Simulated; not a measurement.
# TiH3Br: from a guess to a relaxed structure, part 2 of 2

Aim: relax a trial structure of TiH3Br and see where it ends.

DFT PBE, scalar-relativistic, plane waves, PAW. Earlier steps stand in the parts before.

## 4. Full relaxation

The end of the coarse run is made exact in the group found at a tolerance of 0.06 Å and reduced to its primitive cell. The moments had died out, so spin is switched off.

input.yaml reads:

```yaml
crystal:
  lattice:
    - [3.7581438046, 0.0, 0.0]
    - [0.0, 3.7581438046, 0.0]
    - [0.0, 0.0, 3.7581438046]
  atoms:
    - { symbol: Ti, position: [0.0, 0.0, 0.0] }
    - { symbol: H, position: [0.0, 0.5, 0.0] }
    - { symbol: H, position: [0.0, 0.0, 0.5] }
    - { symbol: H, position: [0.5, 0.0, 0.0] }
    - { symbol: Br, position: [0.5, 0.5, 0.5] }
basis:
  ecutwfc: 420
kpoints:
  mp_grid: { grid: [10, 10, 10] }
hamiltonian:
  xc: pbe
scf:
  occupations: { method: gaussian, width: 0.1 }
output:
  forces: true
  stress: true
  eigenvalues: true
relax:
  adjacent_minimum: "off"
  f_tol: 0.01
  max_steps: 80
  cell: { stress_tol: 0.05 }
```

Launch:

```sh
> dft run input.yaml --threads 1 --pin off --max-ram 2560MiB --backend cpu --events-out ev --progress --plain --runs-dir out
```

The log of the run:

```text
Warning: RAYON_NUM_THREADS=1 ignored (pool sized by the plan → 1); use --threads N
Engine: dft, x86_64-unknown-linux-gnu
Pseudopotentials: kind: paw
Pseudopotential: Ti, paw, valence charge 12, recommended cutoff 420 eV (normal), Ti.paw
Pseudopotential: H, paw, valence charge 1, recommended cutoff 420 eV (normal), H.paw
Pseudopotential: Br, paw, valence charge 7, recommended cutoff 420 eV (normal), Br.paw
Functional definition: PBE
  parameter kappa = 0.804
  parameter beta = 0.06672455060314922
  exchange = pbe_x(kappa = kappa, mu = beta*pi^2/3)
  correlation = pbe_c(beta = beta)
Crystal: 5 atoms, lattice volume = 53.079 Å³
Basis set: ecut = 420 eV, 1021 PW (Γ), exchange–correlation on 54×54×54 points (8 copies of the dense FFT grid, shifted against one another)
Bands: 16, of which v1, the nominal top of the filled ones, is band 11 counted from 1 (10 counted from 0)
Symmetry: 48 space group operations
Space group: Pm-3m (ITA 221), of the structure as read, at distance tolerance 3.8e-5 Å
k-points: 56 of 1000
Non-local potential: Ti, projectors of the file, l = 0: 3, l = 1: 2, l = 2: 3, l = 3: 1
Non-local potential: H, projectors of the file, l = 0: 2, l = 1: 1
Non-local potential: Br, projectors of the file, l = 0: 2, l = 1: 2, l = 2: 2
PAW form: soft (Blöchl's): semilocal exchange-correlation on the pseudo side does not see the compensation charge
PAW one-centre angular grid: Ti, 590 points (default); XC on 64 Gauss nodes
PAW one-centre angular grid: H, 110 points (default); XC on 64 Gauss nodes
PAW one-centre angular grid: Br, 110 points (default); XC on 64 Gauss nodes
Initial density: superposition of atomic densities (neutral atoms: chi_scale 0, normalization atom), corrected by the library's trained network
Initial wavefunctions: pseudopotential atomic-orbital guess
Functional: x = pbe(κ = 0.804, μ = 0.2195149727645171), c = pbe(β = 0.06672455060314922)
SCF iter   1: F=—  HF=-5329.704974 eV  |F-HF|=—  |Δ(HF+E_count)|=         —  Δρ=1.64e-2  dr2=2.11e-1  ethr=1.77e-3  ⟨swp⟩=5.6  Hψ=4143  notcnv=0
preconditioner: auto → none  [insulator: Δε(μ)=0.208 eV  Ē_g=6.849 eV  σ=0.100 eV  W_gap=0.86  n_scr=6 (ndim 8)  ℏωp=19.1 eV  f_vac=0.000  D(μ)=0.19/eV (n_scr^D=0)  ε∞_Penn≈8.8]
SCF iter   2: F=—  HF=-5329.685000 eV  |F-HF|=—  |Δ(HF+E_count)|=   2.00e-2  Δρ=7.57e-3  dr2=4.61e-2  ethr=9.59e-4  ⟨swp⟩=2.0  Hψ=1608  notcnv=0  defer=35
SCF iter   3: F=—  HF=-5329.680026 eV  |F-HF|=—  |Δ(HF+E_count)|=   4.97e-3  Δρ=4.10e-4  dr2=3.87e-5  ethr=2.09e-4  ⟨swp⟩=2.0  Hψ=1215  notcnv=0  defer=35
SCF iter   4: F=—  HF=-5329.680034 eV  |F-HF|=—  |Δ(HF+E_count)|=   7.14e-6  Δρ=1.28e-4  dr2=9.92e-6  ethr=1.76e-7  ⟨swp⟩=2.6  Hψ=1557  notcnv=0  defer=35
SCF iter   5: F=—  HF=-5329.680035 eV  |F-HF|=—  |Δ(HF+E_count)|=   1.22e-6  Δρ=2.83e-5  dr2=6.68e-7  ethr=4.51e-8  ⟨swp⟩=1.7  Hψ=917  notcnv=0  defer=35
SCF iter   6: F=-5329.680035 eV  HF=-5329.680035 eV  |F-HF|=7.00e-10  |Δ(HF+E_count)|=   3.87e-8  Δρ=3.21e-6  dr2=3.48e-9  ethr=4.55e-10  ⟨swp⟩=7.8  Hψ=4004  notcnv=0
SCF 1 converged in 6 iterations: F = -5329.680035 eV  dr2 = 3.48e-9
relax step   1: F+E_penalty+E_count = -5329.68003488 eV  Δ(F+E_penalty+E_count) = +0.000e0 eV  max|allowed force component| = 1.491e-30 eV/Å  Δτ_max = 0.0000 Å  P = +0.103 GPa  Ω = 53.079 Å³  (6 SCF iters, dr2 threshold 1.00e-7 eV, accepted)
Crystal: 5 atoms, lattice volume = 53.186 Å³
Initial density: handed on by an earlier stage of this run
Initial wavefunctions: those handed on with the density
iter 1 solved again at ethr=9.47e-7 eV; its pass at ethr=3.10e-3 eV (dr2=2.08e-4 eV) is discarded
SCF iter   1: F=—  HF=-5329.680036 eV  |F-HF|=—  |Δ(HF+E_count)|=         —  Δρ=3.93e-4  dr2=1.95e-4  ethr=9.47e-7  ⟨swp⟩=2.0  Hψ=4314  notcnv=0
preconditioner: auto → none  [insulator: Δε(μ)=0.205 eV  Ē_g=6.674 eV  σ=0.100 eV  W_gap=0.85  n_scr=6 (ndim 8)  ℏωp=19.1 eV  f_vac=0.000  D(μ)=0.20/eV (n_scr^D=0)  ε∞_Penn≈9.1]
SCF iter   2: F=—  HF=-5329.680010 eV  |F-HF|=—  |Δ(HF+E_count)|=   2.57e-5  Δρ=1.81e-4  dr2=4.08e-5  ethr=8.85e-7  ⟨swp⟩=1.0  Hψ=897  notcnv=0
SCF iter   3: F=—  HF=-5329.679973 eV  |F-HF|=—  |Δ(HF+E_count)|=   3.71e-5  Δρ=2.35e-5  dr2=4.19e-7  ethr=1.85e-7  ⟨swp⟩=1.4  Hψ=920  notcnv=0
SCF iter   4: F=—  HF=-5329.679971 eV  |F-HF|=—  |Δ(HF+E_count)|=   1.80e-6  Δρ=3.86e-6  dr2=4.96e-9  ethr=1.91e-9  ⟨swp⟩=2.1  Hψ=1094  notcnv=0
iter 5 did not close the SCF: its close was put off for the readings that it lacked (scf_convergence_deferred on its scf_iter line)
SCF iter   5: F=-5329.679971 eV  HF=-5329.679971 eV  |F-HF|=5.28e-11  |Δ(HF+E_count)|=   4.76e-9  Δρ=3.46e-7  dr2=2.26e-11  ethr=2.25e-11  ⟨swp⟩=2.2  Hψ=1339  notcnv=0
SCF iter   6: F=-5329.679971 eV  HF=-5329.679971 eV  |F-HF|=2.73e-12  |Δ(HF+E_count)|=  7.09e-11  Δρ=4.59e-8  dr2=1.12e-12  ethr=1.00e-12  ⟨swp⟩=1.5  Hψ=2455  notcnv=0
SCF 2 converged in 6 iterations: F = -5329.679971 eV  dr2 = 1.12e-12
relax step   2: F+E_penalty+E_count = -5329.67997125 eV  Δ(F+E_penalty+E_count) = +6.363e-5 eV  max|allowed force component| = 8.234e-31 eV/Å  Δτ_max = 0.0000 Å  P = -0.042 GPa  Ω = 53.186 Å³  energy of the carried Pulay correction = -8.395e-5 eV  (6 SCF iters, dr2 threshold 2.63e-8 eV, accepted)
Initial wavefunctions: pseudopotential atomic-orbital guess (no wavefunctions were taken with the density)
iter 1 solved again at ethr=1.29e-8 eV; its pass at ethr=3.10e-3 eV (dr2=2.83e-6 eV) is discarded
SCF iter   1: F=—  HF=-5329.680103 eV  |F-HF|=—  |Δ(HF+E_count)|=         —  Δρ=6.55e-6  dr2=3.92e-9  ethr=1.29e-8  ⟨swp⟩=4.8  Hψ=7654  notcnv=0
preconditioner: auto → none  [insulator: Δε(μ)=0.205 eV  Ē_g=6.670 eV  σ=0.100 eV  W_gap=0.85  n_scr=6 (ndim 8)  ℏωp=19.1 eV  f_vac=0.000  D(μ)=0.20/eV (n_scr^D=0)  ε∞_Penn≈9.2]
SCF iter   2: F=—  HF=-5329.680073 eV  |F-HF|=—  |Δ(HF+E_count)|=   3.01e-5  Δρ=4.24e-6  dr2=3.17e-9  ethr=1.78e-11  ⟨swp⟩=2.9  Hψ=1681  notcnv=0
SCF iter   3: F=—  HF=-5329.680073 eV  |F-HF|=—  |Δ(HF+E_count)|=   3.60e-9  Δρ=2.06e-6  dr2=8.99e-10  ethr=1.44e-11  ⟨swp⟩=2.1  Hψ=1224  notcnv=0
SCF iter   4: F=—  HF=-5329.680073 eV  |F-HF|=—  |Δ(HF+E_count)|=   1.17e-9  Δρ=3.69e-7  dr2=6.79e-11  ethr=4.09e-12  ⟨swp⟩=2.2  Hψ=1110  notcnv=0
iter 5 did not close the SCF: its close was put off for the readings that it lacked (scf_convergence_deferred on its scf_iter line)
SCF iter   5: F=-5329.680073 eV  HF=-5329.680073 eV  |F-HF|=3.64e-12  |Δ(HF+E_count)|=  5.46e-12  Δρ=1.33e-7  dr2=9.78e-12  ethr=1.00e-12  ⟨swp⟩=1.0  Hψ=898  notcnv=0
iter 6 did not close the SCF: its close was put off for the readings that it lacked (scf_convergence_deferred on its scf_iter line)
SCF iter   6: F=-5329.680073 eV  HF=-5329.680073 eV  |F-HF|=1.82e-12  |Δ(HF+E_count)|=  1.82e-12  Δρ=5.67e-8  dr2=1.65e-12  ethr=1.00e-12  ⟨swp⟩=1.0  Hψ=897  notcnv=0
iter 7 did not close the SCF: its close was put off for the readings that it lacked (scf_convergence_deferred on its scf_iter line)
SCF iter   7: F=-5329.680073 eV  HF=-5329.680073 eV  |F-HF|=9.09e-13  |Δ(HF+E_count)|=  9.09e-13  Δρ=1.55e-8  dr2=1.27e-13  ethr=1.00e-12  ⟨swp⟩=1.0  Hψ=896  notcnv=0
iter 8 did not close the SCF: its close was put off for the readings that it lacked (scf_convergence_deferred on its scf_iter line)
SCF iter   8: F=-5329.680073 eV  HF=-5329.680073 eV  |F-HF|=0.00e0  |Δ(HF+E_count)|=  9.09e-13  Δρ=7.04e-9  dr2=2.09e-14  ethr=1.00e-12  ⟨swp⟩=1.0  Hψ=898  notcnv=0
SCF iter   9: F=-5329.680073 eV  HF=-5329.680073 eV  |F-HF|=9.09e-13  |Δ(HF+E_count)|=  9.09e-13  Δρ=1.91e-9  dr2=1.84e-15  ethr=1.00e-12  ⟨swp⟩=1.9  Hψ=2139  notcnv=0
SCF 3 converged in 9 iterations: F = -5329.680073 eV  dr2 = 1.84e-15
relax step   3: F+E_penalty+E_count = -5329.68007339 eV  Δ(F+E_penalty+E_count) = -1.021e-4 eV  max|allowed force component| = 2.090e-30 eV/Å  Δτ_max = 0.0000 Å  P = -0.041 GPa  Ω = 53.186 Å³  stress off target by 4.13e-2 GPa  SCF on the basis re-selected at this cell (its energy is not comparable with the rows above)  (9 SCF iters)
basis re-selected at this cell: Δ(F+E_penalty+E_count) = -1.021e-4 eV, ΔP = +0.001 GPa vs the last step (what re-selecting the basis moved, of the pressure what is left beyond the Pulay correction that the steps carried, after the strain that the cell walked since its last selection, with what the two solves' SCF thresholds leave and, on support functions, any second-order correction that the steps lacked; it is no measure of the basis error at this ecutwfc). This SCF's stress stands 4.13e-2 GPa from its target on what of the cell is left free (relax.cell.stress_tol is 5.00e-2 GPa) and its largest allowed force component is 2.09e-30 eV/Å (relax.f_tol is 1.00e-2 eV/Å): within both
SCF converged after 9 iterations
Free energy (F): -5329.680073 eV
Harris-Foulkes:  -5329.680073 eV  (|F-HF|=9.09e-13)
Internal energy: -5329.679084 eV  (E = F + TS)
E sigma→0 (E₀):  -5329.679579 eV
Entropy (-TS):   -0.000989 eV (-0.198 meV/atom)
Fermi energy:    7.387432 eV
--- Per-component energies (eV) ---
  E_band       = -231.128963
  E_kinetic    = 443.029196
  E_local      = -1250.540573  (includes V_loc(G=0)·N_el)
  E_nonlocal   = 81.302133
  E_hartree    = 468.072495
  E_xc         = -387.616861
  E_vxc        = -258.840451  (∫ρ·V_xc dr)
  E_paw        = -3294.563008  (= ΣΔE_a)
  E_vpaw       = -182.220644  (= ΣTr[D̂ρ^β])
  E_aug_tail   = -0.003616  (compensation charges beyond the density's cutoff)
  E_ewald      = -1389.358851
  E_smearing   = -0.000989  (= −TS)
  E_closure    = 0.000000  (closes the sum)
  Σ components = -5329.680073   (vs F -5329.680073, Δ=0.00e0)
--- Forces (eV/Å), atoms counted from 1 ---
  atom   1  Ti     0.00000000    -0.00000000    -0.00000000
  atom   2  H      0.00000000     0.00000000    -0.00000000
  atom   3  H     -0.00000000     0.00000000     0.00000000
  atom   4  H      0.00000000     0.00000000    -0.00000000
  atom   5  Br     0.00000000     0.00000000     0.00000000
  max |Σ_I F_I| component: 2.70e-30 eV/Å
--- Stress (GPa, compression-positive) ---
       -0.041336      -0.000000      -0.000000
       -0.000000      -0.041336      -0.000000
       -0.000000      -0.000000      -0.041336
  P = ⅓ Tr σ = -0.0413 GPa (-0.413 kbar)
--- Band table (eV; the first three rows and the last of 56) ---
  k-point 0: bands = ["-50.7447", "-26.9243", "-26.9243", "-26.9243", "-8.2735", "2.2885", "3.0671", "3.0671", "4.6857", "4.6857", "4.6857", "8.0662", "8.0662", "8.0662", "12.8486", "12.8486"]
  k-point 1: bands = ["-50.7445", "-26.9280", "-26.9241", "-26.9241", "-8.2383", "1.9979", "3.0356", "3.0886", "4.6847", "4.6847", "5.1112", "8.0729", "8.0964", "8.0964", "12.5629", "12.8663"]
  k-point 2: bands = ["-50.7441", "-26.9378", "-26.9236", "-26.9236", "-8.1434", "1.2760", "3.1457", "3.3275", "4.6808", "4.6808", "5.8376", "8.0906", "8.1845", "8.1845", "11.7187", "12.9241"]
  k-point 55: bands = ["-50.7391", "-26.9582", "-26.9582", "-26.9582", "-7.3675", "2.8613", "2.8613", "2.8613", "4.4803", "4.4803", "4.4803", "8.0105", "8.0105", "8.6959", "8.6959", "8.6959"]
--- Relaxed structure (2 steps of the walk, 2 accepted, 1 SCFs on fresh bases) ---
  F+E_penalty+E_count = -5329.68007339 eV   max|allowed force component| = 2.090e-30 eV/Å   (the final SCF, on the basis selected at the relaxed cell)
  cell:  # Å, volume = 53.1863 Å³
    - [3.7606828909780066, -1.2839532962581572e-34, -6.419766481290786e-35]
    - [-1.2839532962581572e-34, 3.7606828909780066, 0.0]
    - [-1.2839532962581572e-34, 0.0, 3.7606828909780066]
  atoms:
    - { symbol: Ti, position: [-2.5075002099593704e-38, -2.7108110377939132e-39, -4.1704785196829435e-39] }
    - { symbol: H, position: [-2.58569668220333e-38, 0.5, -5.213098149603679e-39] }
    - { symbol: H, position: [-1.7516009782666425e-38, -6.881289557476855e-39, 0.5] }
    - { symbol: H, position: [0.5, -2.7108110377938998e-39, 3.127858889762912e-39] }
    - { symbol: Br, position: [0.5, 0.5, 0.5] }
```

Wall time 8.2 s (1 thread of Intel Xeon Platinum 8488C (Sapphire Rapids), shared host); peak memory 0.42 GiB.

Relaxation path:

| step | E - E(step 1) (eV/cell) | largest force component (eV/Å) | pressure (GPa) | volume (Å³) |
| --- | --- | --- | --- | --- |
| 1 | 0.0000 | 0.0000 | 0.10 | 53.08 |
| 2 | 0.0001 | 0.0000 | -0.04 | 53.19 |
| 3 | 0.0000 | 0.0000 | -0.04 | 53.19 |

Step 1 is the start. Step 3 repeats the geometry before it on a plane-wave basis chosen anew for that cell, so its energy need not be comparable with the rows above.

|  | before | after | change |
| --- | --- | --- | --- |
| a (Å) | 3.758 | 3.761 | +0.1 % |
| b (Å) | 3.758 | 3.761 | +0.1 % |
| c (Å) | 3.758 | 3.761 | +0.1 % |
| volume (Å³/atom) | 10.62 | 10.64 | +0.2 % |
| shortest distance (Å) | 1.879 | 1.880 | +0.1 % |
| space group (0.01 Å) | Pm-3m | Pm-3m | same |

Forces and stress were held to the start's 48 operations: a distortion of lower symmetry was not tested.

## 5. Summary of results

What follows sums up all 2 parts. Changes of volume or cell count from the first structure of part 1.

| quantity | value |
| --- | --- |
| symmetry at the end (tolerance 0.05 Å) | space group Pm-3m (No. 221) |
| conventional cell | a = 3.761 Å, b = 3.761 Å, c = 3.761 Å, α = 90.00°, β = 90.00°, γ = 90.00° |
| volume | 10.64 Å³/atom |
| energy over the elements (uncorrected; H, N, O, F and Cl as molecules) | +0.16 eV/atom |
| gap on the mesh | none (metal) |

**Reading.** The space group Pm-3m (No. 221) is kept, and the volume per atom shrinks by 8.5 % from the first guess. With a positive formation energy it can't be a ground state. No finished test with a distortion of lower symmetry is shown, so the end may be a saddle point. Other magnetic orders were not searched.
